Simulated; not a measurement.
# CH9BGeSi: one molecule under many settings, part 2 of 2

Gaussian basis; the settings change from run to run. The steps go on from the part before.

## (7) wB97/6-31G*

This run has unrestricted orbitals, the search for lower states set to light.

in.yaml

```yaml
crystal:
  periodic: [false, false, false]
  atoms:
    - {symbol: C, position_ang: [-1.269967, 1.441795, -0.368752]}
    - {symbol: Si, position_ang: [-0.108981, 1.020017, 1.042442]}
    - {symbol: B, position_ang: [1.121903, -0.523947, 0.699495]}
    - {symbol: Ge, position_ang: [0.793648, -1.916613, -0.778090]}
    - {symbol: H, position_ang: [-0.710549, 1.783138, -1.243066]}
    - {symbol: H, position_ang: [-1.963546, 2.235104, -0.082217]}
    - {symbol: H, position_ang: [-1.854147, 0.567137, -0.663680]}
    - {symbol: H, position_ang: [-0.901967, 0.555959, 2.227427]}
    - {symbol: H, position_ang: [0.634601, 2.239936, 1.473033]}
    - {symbol: H, position_ang: [2.091554, -0.664590, 1.387259]}
    - {symbol: H, position_ang: [1.518842, -1.384146, -2.035818]}
    - {symbol: H, position_ang: [-0.690829, -2.071393, -1.160424]}
    - {symbol: H, position_ang: [1.360039, -3.317100, -0.482810]}
basis:
  gaussian: {orbitals: "6-31G*"}
magnetization: {spin_polarized: true, initial_magnetization: 0}
hamiltonian: {xc: {name: wB97}}
scf: {lower_state_search: light}
```

The run is started by

```sh
$ dft run in.yaml --threads 4 --pin off --events-out ev --progress --plain --max-ram 10444MiB
```

The program printed, shortened:

```text
Functional definition: wB97
  name "wB97"
  cite "Chai & Head-Gordon, J. Chem. Phys. 128, 084106 (2008) doi:10.1063/1.2834918"
  cite "Becke, J. Chem. Phys. 107, 8554 (1997) doi:10.1063/1.475007"
[...]
  # The coefficients of nought are those of the uniform gas.
[...]
      + integral(e_c_pw_opposite_spin*poly(b97_u_opposite, 1, cos1, cos2, cos3, cos4))
1281 factors; their error is unknown
416 factors; integrals over basis functions are off by at most 1.3e-5 eV
[...]
mean field -66250.21663780 eV, -2434.6505554293 hartree, gradient 1.9e-5 eV, S^2 0.000000; 0 other end points of the search recorded, 0 dependent functions left out
reference -66250.21662587 eV, -2434.6505549911 hartree; 33, 33 occupied and 69, 69 virtual orbitals, 1281 factors
Total energy: -66250.21662587 eV, -2434.6505549911 hartree
```

Run time: 2.9 s. Hardware: 4 threads of Intel Xeon 6975P-C, shared host; peak memory 0.49 GiB.

⟨S²⟩ 0.000.

## (8) wB97X/STO-3G

Set apart from the defaults: unrestricted orbitals, atoms shaken by 0.15 Å, finite nuclei.

in.yaml

```yaml
crystal:
  periodic: [false, false, false]
  atoms:
    - {symbol: C, position_ang: [-1.436586, 1.635991, -0.340396]}
    - {symbol: Si, position_ang: [-0.165160, 0.907369, 1.019470]}
    - {symbol: B, position_ang: [1.161201, -0.391213, 0.522307]}
    - {symbol: Ge, position_ang: [0.874399, -2.111348, -0.610999]}
    - {symbol: H, position_ang: [-0.953079, 1.735947, -1.266235]}
    - {symbol: H, position_ang: [-2.047442, 2.219571, -0.003139]}
    - {symbol: H, position_ang: [-1.902679, 0.755690, -0.811406]}
    - {symbol: H, position_ang: [-0.708119, 0.581906, 2.295347]}
    - {symbol: H, position_ang: [0.652598, 2.112789, 1.370024]}
    - {symbol: H, position_ang: [2.152962, -0.721369, 1.364959]}
    - {symbol: H, position_ang: [1.581575, -1.509310, -2.027967]}
    - {symbol: H, position_ang: [-0.777818, -1.960915, -1.325668]}
    - {symbol: H, position_ang: [1.449395, -3.247454, -0.432153]}
basis:
  gaussian: {orbitals: STO-3G, nuclear_model: gaussian}
magnetization: {spin_polarized: true, initial_magnetization: 0}
hamiltonian: {xc: {name: wB97X}}
output: {forces: true}
```

Launched as before.

The program printed, shortened:

```text
Functional definition: wB97X
  name "wB97X"
  cite "Chai & Head-Gordon, J. Chem. Phys. 128, 084106 (2008) doi:10.1063/1.2834918"
  cite "Becke, J. Chem. Phys. 107, 8554 (1997) doi:10.1063/1.475007"
[...]
  # The coefficients of nought are those of the uniform gas.
[...]
      + exact_x_lr(omega)
[...]
      + integral(e_c_pw_opposite_spin*poly(b97_u_opposite, 1, cos1, cos2, cos3, cos4))
534 factors; integrals over basis functions are off by at most 6.2e-5 eV
217 factors; integrals over basis functions are off by at most 1.8e-6 eV
[...]
mean field -65488.25561026 eV, -2406.6490041430 hartree, gradient 3.7e-5 eV, S^2 0.000000; 0 other end points of the search recorded, 0 dependent functions left out
[...]
reference -65488.25558548 eV, -2406.6490032323 hartree; 33, 33 occupied and 13, 13 virtual orbitals, 534 factors
Total energy: -65488.25558548 eV, -2406.6490032323 hartree
[...]
Atom 3 at     0.874399    -2.111348    -0.610999 Å, force    -2.758226     6.123045    -5.259457 eV/Å
Atom 4 at    -0.953079     1.735947    -1.266235 Å, force     1.936370     3.028205    -1.148636 eV/Å
Atom 5 at    -2.047442     2.219571    -0.003139 Å, force    -8.249466     8.701775     4.026585 eV/Å
Atom 6 at    -1.902679     0.755690    -0.811406 Å, force    -1.544758    -0.401339     1.718533 eV/Å
Atom 7 at    -0.708119     0.581906     2.295347 Å, force    -0.612061    -0.545605     0.194900 eV/Å
Atom 8 at     0.652598     2.112789     1.370024 Å, force    -0.721857    -0.894517    -0.265534 eV/Å
Atom 9 at     2.152962    -0.721369     1.364959 Å, force    -2.381457     1.898410    -2.270709 eV/Å
Atom 10 at     1.581575    -1.509310    -2.027967 Å, force    -1.227619    -1.494273     2.975982 eV/Å
Atom 11 at    -0.777818    -1.960915    -1.325668 Å, force     3.907210    -0.876628     2.056842 eV/Å
Atom 12 at     1.449395    -3.247454    -0.432153 Å, force     0.304832    -1.517051     0.418443 eV/Å
Dipole moment:    -0.018976    -0.114829    -0.020652 e Å
```

It took 1.8 s on 4 threads of Intel Xeon 6975P-C, shared host; peak memory 0.49 GiB.

Largest force 16.263 eV/Å, dipole 0.57 D, ⟨S²⟩ 0.000.

## (9) BHLYP/cc-pVTZ-DK

This run has D3(BJ) dispersion.

in.yaml

```yaml
crystal:
  periodic: [false, false, false]
  atoms:
    - {symbol: C, position_ang: [-1.269967, 1.441795, -0.368752]}
    - {symbol: Si, position_ang: [-0.108981, 1.020017, 1.042442]}
    - {symbol: B, position_ang: [1.121903, -0.523947, 0.699495]}
    - {symbol: Ge, position_ang: [0.793648, -1.916613, -0.778090]}
    - {symbol: H, position_ang: [-0.710549, 1.783138, -1.243066]}
    - {symbol: H, position_ang: [-1.963546, 2.235104, -0.082217]}
    - {symbol: H, position_ang: [-1.854147, 0.567137, -0.663680]}
    - {symbol: H, position_ang: [-0.901967, 0.555959, 2.227427]}
    - {symbol: H, position_ang: [0.634601, 2.239936, 1.473033]}
    - {symbol: H, position_ang: [2.091554, -0.664590, 1.387259]}
    - {symbol: H, position_ang: [1.518842, -1.384146, -2.035818]}
    - {symbol: H, position_ang: [-0.690829, -2.071393, -1.160424]}
    - {symbol: H, position_ang: [1.360039, -3.317100, -0.482810]}
basis:
  gaussian: {orbitals: cc-pVTZ-DK}
hamiltonian: {xc: {name: BHLYP}, dispersion: d3bj}
output: {forces: true}
```

Launched as before.

The program printed, shortened:

```text
Functional definition: BHLYP
  name "BHLYP"
  cite "Becke, J. Chem. Phys. 98, 1372 (1993) doi:10.1063/1.464304"
  cite "Becke, Phys. Rev. A 38, 3098 (1988) doi:10.1103/PhysRevA.38.3098"
  cite "Lee, Yang & Parr, Phys. Rev. B 37, 785 (1988) doi:10.1103/PhysRevB.37.785"
[...]
1726 factors; their error is unknown
[...]
mean field -66864.30943173 eV, -2457.2180493595 hartree, gradient 1.6e-5 eV, S^2 0.000000; 0 other end points of the search recorded, 0 dependent functions left out
[...]
reference -66864.30964697 eV, -2457.2180572692 hartree; 33, 33 occupied and 230, 230 virtual orbitals, 1726 factors
Total energy: -66864.71862526 eV, -2457.2330869441 hartree
Relativity: scalar
Atom 0 at    -1.269967     1.441795    -0.368752 Å, force    -0.156860     0.052651    -0.211135 eV/Å
Atom 1 at    -0.108981     1.020017     1.042442 Å, force    -0.043198     0.101157     0.281354 eV/Å
[...]
Atom 3 at     0.793648    -1.916613    -0.778090 Å, force    -0.004226    -0.125656    -0.209309 eV/Å
Atom 4 at    -0.710549     1.783138    -1.243066 Å, force    -0.166430    -0.094311     0.234883 eV/Å
Atom 5 at    -1.963546     2.235104    -0.082217 Å, force     0.196474    -0.227176    -0.088998 eV/Å
Atom 6 at    -1.854147     0.567137    -0.663680 Å, force     0.164089     0.253752     0.077105 eV/Å
Atom 7 at    -0.901967     0.555959     2.227427 Å, force     0.092974     0.081132    -0.176036 eV/Å
Atom 8 at     0.634601     2.239936     1.473033 Å, force    -0.101847    -0.171026    -0.083700 eV/Å
Atom 9 at     2.091554    -0.664590     1.387259 Å, force    -0.254573     0.031363    -0.187378 eV/Å
Atom 10 at     1.518842    -1.384146    -2.035818 Å, force    -0.125830    -0.098498     0.207896 eV/Å
Atom 11 at    -0.690829    -2.071393    -1.160424 Å, force     0.261442     0.024826     0.081398 eV/Å
Atom 12 at     1.360039    -3.317100    -0.482810 Å, force    -0.110279     0.250149    -0.045925 eV/Å
Dipole moment:    -0.031657     0.086587    -0.025447 e Å
```

It took 3.5 s on 4 threads of Intel Xeon 6975P-C, shared host; peak memory 0.91 GiB.

Largest force 0.318 eV/Å, dipole 0.46 D.

## (10) r2SCAN50/cc-pVTZ-DK

This run has D4 dispersion, high accuracy, the search for lower states set to light.

in.yaml: that of step 9 with these lines changed.

```diff
@@ -18,3 +18,5 @@
   gaussian: {orbitals: cc-pVTZ-DK}
-hamiltonian: {xc: {name: BHLYP}, dispersion: d3bj}
+hamiltonian: {xc: {name: r2SCAN50}, dispersion: d4}
+accuracy: high
+scf: {lower_state_search: light}
 output: {forces: true}
```

Same command.

The program printed, shortened:

```text
Functional definition: r2SCAN50
  name "r2SCAN50"
  cite "Bursch, Neugebauer, Ehlert & Grimme, J. Chem. Phys. 156, 134105 (2022) doi:10.1063/5.0086040"
  cite "Furness, Kaplan, Ning, Perdew & Sun, J. Phys. Chem. Lett. 11, 8208 (2020) doi:10.1021/acs.jpclett.0c02405"
  cite "Furness, Kaplan, Ning, Perdew & Sun, J. Phys. Chem. Lett. 11, 9248 (2020) doi:10.1021/acs.jpclett.0c03077"
  parent r2scan
[...]
4647 factors; integrals over basis functions are off by at most 1.8e-8 eV
[...]
mean field -66861.73356765 eV, -2457.1233881005 hartree, gradient 7.8e-8 eV, S^2 0.000000; 0 other end points of the search recorded, 0 dependent functions left out
[...]
reference -66861.73356835 eV, -2457.1233881261 hartree; 33, 33 occupied and 230, 230 virtual orbitals, 4647 factors
Total energy: -66861.82416605 eV, -2457.1267175303 hartree
Relativity: scalar
[...]
Atom 3 at     0.793648    -1.916613    -0.778090 Å, force    -0.001572    -0.109858    -0.189335 eV/Å
Atom 4 at    -0.710549     1.783138    -1.243066 Å, force    -0.169188    -0.101345     0.259001 eV/Å
Atom 5 at    -1.963546     2.235104    -0.082217 Å, force     0.213796    -0.242642    -0.084718 eV/Å
Atom 6 at    -1.854147     0.567137    -0.663680 Å, force     0.176075     0.262105     0.089800 eV/Å
Atom 7 at    -0.901967     0.555959     2.227427 Å, force     0.089679     0.062439    -0.148706 eV/Å
Atom 8 at     0.634601     2.239936     1.473033 Å, force    -0.082273    -0.149814    -0.064769 eV/Å
Atom 9 at     2.091554    -0.664590     1.387259 Å, force    -0.196668     0.019503    -0.146871 eV/Å
Atom 10 at     1.518842    -1.384146    -2.035818 Å, force    -0.171212    -0.127912     0.293558 eV/Å
Atom 11 at    -0.690829    -2.071393    -1.160424 Å, force     0.353899     0.035627     0.100255 eV/Å
Atom 12 at     1.360039    -3.317100    -0.482810 Å, force    -0.142712     0.343417    -0.065230 eV/Å
Dipole moment:    -0.037206     0.085742    -0.034706 e Å
```

Run time: 19 s. Hardware: 4 threads of Intel Xeon 6975P-C, shared host; peak memory 2.2 GiB.

Largest force 0.378 eV/Å, dipole 0.48 D.

## (11) The runs in one table

```tsv
level	charge	multiplicity	geometry	functions	energy (eV)	time
CAM-B3LYP/def2-mTZVP	0	1	shaken	123	-66257.431	1.6 s
r2SCAN0/6-31G*	0	1	relaxed	102	-66243.610	1.3 s
HSE06/def2-TZVPD	0	3	relaxed	252	-66240.046	8 s
PBE0-DH/def2-TZVPP	0	1	relaxed	278	-66239.753	4.2 s
rPW86-PBE/def2-TZVPP	0	1	relaxed	278	-66773.800	3.2 s
wB97/6-31G*	0	1	relaxed	102	-66250.217	2.9 s
wB97X/STO-3G	0	1	shaken	46	-65488.256	1.8 s
BHLYP/cc-pVTZ-DK	0	1	relaxed	263	-66864.719	3.5 s
r2SCAN50/cc-pVTZ-DK	0	1	relaxed	263	-66861.824	19 s
```

## (12) Summary of results

What follows sums up all 2 parts.

| quantity | value |
| --- | --- |
| runs | 9 |
| quickest | r2SCAN0/6-31G*, 1.3 s |
| slowest | r2SCAN50/cc-pVTZ-DK, 19 s |
| spread of total energies, same state and geometry | 625.0 eV |
| dipole, same state and geometry | 0.46 to 0.48 D |

r2SCAN50/cc-pVTZ-DK took 15 times as long as r2SCAN0/6-31G*. The jobs differ in tasks and options as well as level. The totals spread over 625 eV; they can't be compared across methods or bases. Some of these runs are scalar-relativistic and others not, which shifts the totals of all-electron atoms past neon by several eV an atom and more; core potentials, where a basis has them, take the core out of the total altogether. At the PBE0-D4/def2-TZVP geometry and in the same state, the sound runs without point charges leave forces up to 0.38 eV/Å (r2SCAN50/cc-pVTZ-DK), against 16.3 eV/Å where the atoms were moved.
